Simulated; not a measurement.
**Cu(PH3)(SMe) (CH₆CuPS): reading failed and doubtful runs**

Aim: try 3 inputs for Cu(PH3)(SMe) (CH₆CuPS) as typed, read how each ends, and find what has to change.

Program: an electronic-structure code, Gaussian basis. Level of theory: the settings change from run to run. These are calculated values, not measurements.

**1. The relaxed structure**

The geometry comes from an earlier relaxation with PBE0-D4/def2-SVP; it is a stationary point, not always the lowest conformer.

10 atoms, charge 0, spin multiplicity 1.

Atoms are counted from 1 here; the program's logs count them from 0.

Bond lengths: Cu1–P2 2.192 Å, Cu1–S6 2.150 Å, P2–H3 1.420 Å, P2–H4 1.419 Å, P2–H5 1.420 Å, S6–C7 1.828 Å, C7–H8 1.101 Å, C7–H9 1.101 Å, C7–H10 1.101 Å. Angles: P2–Cu1–S6 177.9°, Cu1–P2–H3 120.1°, Cu1–P2–H4 118.7°, Cu1–P2–H5 120.1°, H3–P2–H4 97.7°, H3–P2–H5 97.5°, H4–P2–H5 97.7°, Cu1–S6–C7 102.2°, S6–C7–H8 112.5°, S6–C7–H9 107.8°, S6–C7–H10 112.4°, H8–C7–H9 107.6°, H8–C7–H10 108.7°, H9–C7–H10 107.6°.

**2. Attempt 1**

Contents of in.yaml:

```yaml
crystal:
  periodic: [false, false, false]
  atoms:
    - {symbol: Cu, position_ang: [0.317808, -0.680022, 0.116862]}
    - {symbol: P, position_ang: [0.347594, -0.801124, 2.369424]}
    - {symbol: H, position_ang: [1.009005, 0.214578, 3.137139]}
    - {symbol: H, position_ang: [0.899906, -1.833589, 3.035295]}
    - {symbol: H, position_ang: [-0.900281, -0.737418, 3.160214]}
    - {symbol: S, position_ang: [0.331811, -0.740524, -1.943420]}
    - {symbol: C, position_ang: [-0.383446, 0.895445, -2.370656]}
    - {symbol: H, position_ang: [-1.423046, 0.966924, -2.032757]}
    - {symbol: H, position_ang: [-0.363680, 0.941312, -3.472047]}
    - {symbol: H, position_ang: [0.311307, 1.711571, -2.016977]}
basis:
  gaussian: {orbitals: def2-mTZVPP, fitting: {mean_field: cc-pVTZ-jkfit}}
hamiltonian: {xc: {name: LC-wPBE}}
```

Started as:

```console
> dft run in.yaml --threads 4 --pin off --events-out ev --progress --plain --max-ram 3916MiB
```

The log of the run:

```text
Functional definition: LC-wPBE
  name "LC-wPBE"
  cite "Vydrov & Scuseria, J. Chem. Phys. 125, 234109 (2006) doi:10.1063/1.2409292"
  cite "Heyd & Scuseria, J. Chem. Phys. 120, 7274 (2004) doi:10.1063/1.1668634"
  cite "Ernzerhof & Perdew, J. Chem. Phys. 109, 3313 (1998) doi:10.1063/1.476928"
  cite "Perdew, Burke & Ernzerhof, Phys. Rev. Lett. 77, 3865 (1996) doi:10.1103/PhysRevLett.77.3865"
  parent pbe
  parameter omega = 0.4/bohr
  exchange = pbe_x_sr(omega) + exact_x_lr(omega)
  correlation = pbe_c
Error: <dir> the basis set cc-pVTZ-JKFIT has no functions for Cu
```

Wall time 0.1 s (4 threads of Arm Neoverse V2, shared host).

What is wrong: The program refused the input. The fitting set named has no entry for an element of this molecule. Cure: leave the fitting key out, or name a set that covers all elements and suits the basis. Its coordinates are also moved off the relaxed structure.

**3. Attempt 2**

Contents of in.yaml:

```yaml
crystal:
  periodic: [false, false, false]
  atoms:
    - {symbol: Cu, position_ang: [0.188694, -0.500292, 0.134167]}
    - {symbol: P, position_ang: [0.225379, -0.526134, 1.430251]}
    - {symbol: H, position_ang: [0.721145, 0.144892, 1.866587]}
    - {symbol: H, position_ang: [0.513324, -1.321950, 1.826966]}
    - {symbol: H, position_ang: [-0.630653, -0.402471, 2.170860]}
    - {symbol: S, position_ang: [0.201331, -0.451827, -1.370493]}
    - {symbol: C, position_ang: [-0.225884, 0.525834, -1.666965]}
    - {symbol: H, position_ang: [-0.981753, 0.599010, -1.201465]}
    - {symbol: H, position_ang: [-0.249259, 0.570365, -2.087210]}
    - {symbol: H, position_ang: [0.166310, 1.198265, -1.207337]}
basis:
  gaussian: {orbitals: STO-3G, nuclear_model: gaussian}
total_charge: -1
magnetization: {spin_polarized: true, initial_magnetization: 1}
hamiltonian: {xc: {name: LC-wPBE}}
scf: {omitted_lower_state_checks: [starts]}
output: {forces: true}
```

Launched as before.

The log of the run, cut to the lines that bear on the results:

```text
Functional definition: LC-wPBE
  name "LC-wPBE"
  cite "Vydrov & Scuseria, J. Chem. Phys. 125, 234109 (2006) doi:10.1063/1.2409292"
  cite "Heyd & Scuseria, J. Chem. Phys. 120, 7274 (2004) doi:10.1063/1.1668634"
  cite "Ernzerhof & Perdew, J. Chem. Phys. 109, 3313 (1998) doi:10.1063/1.476928"
  cite "Perdew, Burke & Ernzerhof, Phys. Rev. Lett. 77, 3865 (1996) doi:10.1103/PhysRevLett.77.3865"
  parent pbe
[...]
512 factors; integrals over basis functions are off by at most 1.6e-4 eV
226 factors; integrals over basis functions are off by at most 2.7e-6 eV
[...]
a density is far from that of the atoms, so the factors are made again for it
574 factors; integrals over basis functions are off by at most 2.4e-5 eV
228 factors; integrals over basis functions are off by at most 1.2e-6 eV
[...]
Atom 1 at     0.225379    -0.526134     1.430251 Å, force   -17.904484     0.215231    54.461864 eV/Å
Atom 2 at     0.721145     0.144892     1.866587 Å, force    21.346745    26.558087    20.413242 eV/Å
Atom 3 at     0.513324    -1.321950     1.826966 Å, force    12.986848   -32.583736    21.798214 eV/Å
Atom 4 at    -0.630653    -0.402471     2.170860 Å, force   -10.795078     1.559194     9.009419 eV/Å
Atom 5 at     0.201331    -0.451827    -1.370493 Å, force    47.279014  -101.384778   -12.119548 eV/Å
Atom 6 at    -0.225884     0.525834    -1.666965 Å, force   -21.404486    56.624984   225.769320 eV/Å
Atom 7 at    -0.981753     0.599010    -1.201465 Å, force   -12.252270     4.951286     3.884275 eV/Å
Atom 8 at    -0.249259     0.570365    -2.087210 Å, force   -18.303625    36.453267  -272.763094 eV/Å
Atom 9 at     0.166310     1.198265    -1.207337 Å, force     3.396595    10.597536     2.951193 eV/Å
Dipole moment:    -0.119371     0.412504    -0.054329 e Å
Checks for a lower state left out: starts
```

Run time: 11 s. Hardware: 4 threads of Arm Neoverse V2, shared host.

Diagnosis: It ended without an error, which proves nothing about the input. The geometry is squeezed well below its size. The shortest distance is 0.42 Å (C7–H9), against 1.10 Å in the relaxed molecule. It also asks for charge -1 and multiplicity 2, another species or state than the molecule above. Its energy is no property of the relaxed molecule. Fix: use the relaxed coordinates, and set charge and spin to those of the species named.

**4. Attempt 3**

Contents of in.yaml:

```yaml
crystal:
  periodic: [false, false, false]
  atoms:
    - {symbol: Cu, position_ang: [0.314489, -0.714703, 0.191667]}
    - {symbol: P, position_ang: [0.321970, -0.751620, 2.383752]}
    - {symbol: H, position_ang: [1.030207, 0.241487, 3.110979]}
    - {symbol: H, position_ang: [0.855540, -1.888500, 3.044944]}
    - {symbol: H, position_ang: [-0.900932, -0.670785, 3.101229]}
    - {symbol: S, position_ang: [0.335551, -0.753046, -1.957848]}
    - {symbol: C, position_ang: [-0.376474, 0.876390, -2.381379]}
    - {symbol: H, position_ang: [-1.402505, 0.998350, -2.002442]}
    - {symbol: H, position_ang: [-0.415432, 0.950608, -3.478684]}
    - {symbol: H, position_ang: [0.237586, 1.711807, -2.012228]}
basis:
  gaussian: {orbitals: "6-31G*"}
total_charge: 1
magnetization: {spin_polarized: true, initial_magnetization: 1}
hamiltonian: {xc: {name: M06-2X}}
output: {forces: true}
```

Same command.

The log of the run:

```text
Error: YAML parse error: error: line 18 column 19: hamiltonian.xc: no functional is named "M06-2X"; the names, which are not case-sensitive, are SVWN5, SPW92, PBE, PBE0, PBEsol, revPBE, revPBE0, RPBE, rPW86-PBE, HSE06, wPBEh, LC-wPBE, HISS, HF, BLYP, B3LYP, B3LYP5, BHLYP, CAM-B3LYP, r2SCAN, r2SCANh, r2SCAN0, r2SCAN50, B97, wB97, wB97X, wB97X-V, B97M-V, wB97M-V, B2PLYP, B2GP-PLYP, PBE0-DH, PBE-QIDH
  --> <input>:18:19
   |
16 | total_charge: 1
17 | magnetization: {spin_polarized: true, initial_magnetization: 1}
18 | hamiltonian: {xc: {name: M06-2X}}
   |                   ^ hamiltonian.xc: no functional is named "M06-2X"; the names, which are not case-sensitive, are SVWN5, SPW92, PBE, PBE0, PBEsol, revPBE, revPBE0, RPBE, rPW86-PBE, HSE06, wPBEh, LC-wPBE, HISS, HF, BLYP, B3LYP, B3LYP5, BHLYP, CAM-B3LYP, r2SCAN, r2SCANh, r2SCAN0, r2SCAN50, B97, wB97, wB97X, wB97X-V, B97M-V, wB97M-V, B2PLYP, B2GP-PLYP, PBE0-DH, PBE-QIDH
19 | output: {forces: true}
   |
```

Run time: 0.05 s. Hardware: 4 threads of Arm Neoverse V2, shared host.

Diagnosis: Refused before any calculation. The method's name isn't one that the program takes here. It also asks for charge 1 and multiplicity 2, another species or state than the molecule above. To mend it, name a functional that the program knows, and set charge and spin to those of the species named.

**5. Summary**

| attempt | level | ended | cause | time |
| --- | --- | --- | --- | --- |
| 1 | LC-wPBE/def2-mTZVPP | refused | the fitting set named has no entry for an element of this molecule | 0.1 s |
| 2 | LC-wPBE/STO-3G | converged | the geometry is squeezed well below its size | 11 s |
| 3 | M06-2X/6-31G* | refused | the method's name isn't one that the program takes here | 0.05 s |

**Reading.** 2 refused, 1 converged. A refusal costs next to no computing time. The dangerous case is the input that converges on a wrong geometry, charge, spin, basis or grid: often only a look at the input shows it.
